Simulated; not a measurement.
Geometry optimisation, DFT PBEsol, scalar-relativistic, plane waves, PAW.

Input:

```yaml
crystal:
  lattice:
    - [0.0, 4.1988, 4.1988]
    - [4.1988, 0.0, 4.1988]
    - [4.1988, 4.1988, 0.0]
  atoms:
    - { symbol: Mg, position: [0.0, 0.0, 0.0] }
    - { symbol: O, position: [0.25, 0.25, 0.25] }
    - { symbol: Mg, position: [0.0, 0.0, 0.5] }
    - { symbol: O, position: [0.25, 0.25, 0.75] }
    - { symbol: Mg, position: [0.0, 0.5, 0.0] }
    - { symbol: O, position: [0.25, 0.75, 0.25] }
    - { symbol: Mg, position: [0.0, 0.5, 0.5] }
    - { symbol: O, position: [0.25, 0.75, 0.75] }
    - { symbol: Mg, position: [0.5, 0.0, 0.0] }
    - { symbol: O, position: [0.75, 0.25, 0.25] }
    - { symbol: Mg, position: [0.5, 0.0, 0.5] }
    - { symbol: O, position: [0.75, 0.25, 0.75] }
    - { symbol: Mg, position: [0.5, 0.5, 0.0] }
    - { symbol: O, position: [0.75, 0.75, 0.25] }
    - { symbol: Mg, position: [0.5, 0.5, 0.5] }
    - { symbol: O, position: [0.75, 0.75, 0.75] }
    - { symbol: P, position: [1.11942358, 1.13538733, 0.13059335], spin: 1.0 }
magnetization:
  spin_polarized: true
basis:
  ecutwfc: 420.0
kpoints:
  mp_grid: { grid: [3, 3, 3] }
hamiltonian:
  xc: pbesol
  pseudopotentials: { kind: paw, paw: { folder: soft_1 } }
scf:
  occupations: { method: fermi_dirac, width: 0.05 }
  lower_state_search: "off"
relax:
  f_tol: 0.03
  max_steps: 60
  adjacent_minimum: "off"
```

Command:

```bash
$ dft run input.yaml --threads 4 --pin off --max-ram 10240MiB --backend cpu --events-out ev --progress --plain --runs-dir out
```

Problem. Where does it end, and by what steps?

Solution. It converged. Limits of this set-up: coarse k mesh, PAW files made for another functional, a small cell, in which the defect meets its images, a typed lattice constant that wasn't relaxed here. After 11 steps the energy has fallen by 15.798 eV; P17 moved furthest, 0.92 Å. The start is strongly strained (largest force component 10 eV/Å), so its close contacts needn't be bonds. Parted: O4–P17 (1.85 → 2.68 Å), O6–P17 (1.87 → 2.79 Å). Joined: Mg7–P17 (3.41 → 2.43 Å), Mg15–P17 (3.43 → 2.43 Å).

```
step  energy less start (eV)  largest force component (eV/Å)  accepted
   0                  0.0000                           9.958       yes
   1                 -8.1685                           3.747       yes
   2                -11.7917                           4.417       yes
   3                -12.6816                           4.016       yes
   4                -13.8765                           2.347       yes
   5                -14.7230                           1.089       yes
   6                -15.1194                           1.015       yes
   7                -15.3866                           1.342       yes
   8                -15.5818                           0.803       yes
   9                -15.6252                           1.691       yes
  10                -15.7893                           0.133       yes
  11                -15.7981                           0.022       yes
```

```xyz
17
Lattice="0.0000 4.1988 4.1988 4.1988 0.0000 4.1988 4.1988 4.1988 0.0000" Properties=species:S:1:pos:R:3
Mg 0.057 0.000 0.115
O 2.040 2.307 2.308
Mg 1.501 2.472 -0.372
O 4.068 4.134 2.166
Mg 2.585 -0.375 2.476
O 3.918 2.147 4.150
Mg 4.027 2.101 1.986
O 6.239 4.244 4.247
Mg 0.055 1.985 2.100
O 2.043 3.993 3.993
Mg 2.081 4.229 2.069
O 4.212 6.364 4.134
Mg 2.002 2.069 4.231
O 4.365 4.151 6.347
Mg 4.028 4.313 4.200
O 6.240 6.252 6.253
P 6.240 5.248 9.451
```

Whether the end is a true minimum wasn't checked by a vibrational analysis.

The run took 4.4 min on 4 threads of Arm Neoverse V1, on a shared host, peak memory 0.8 GiB.
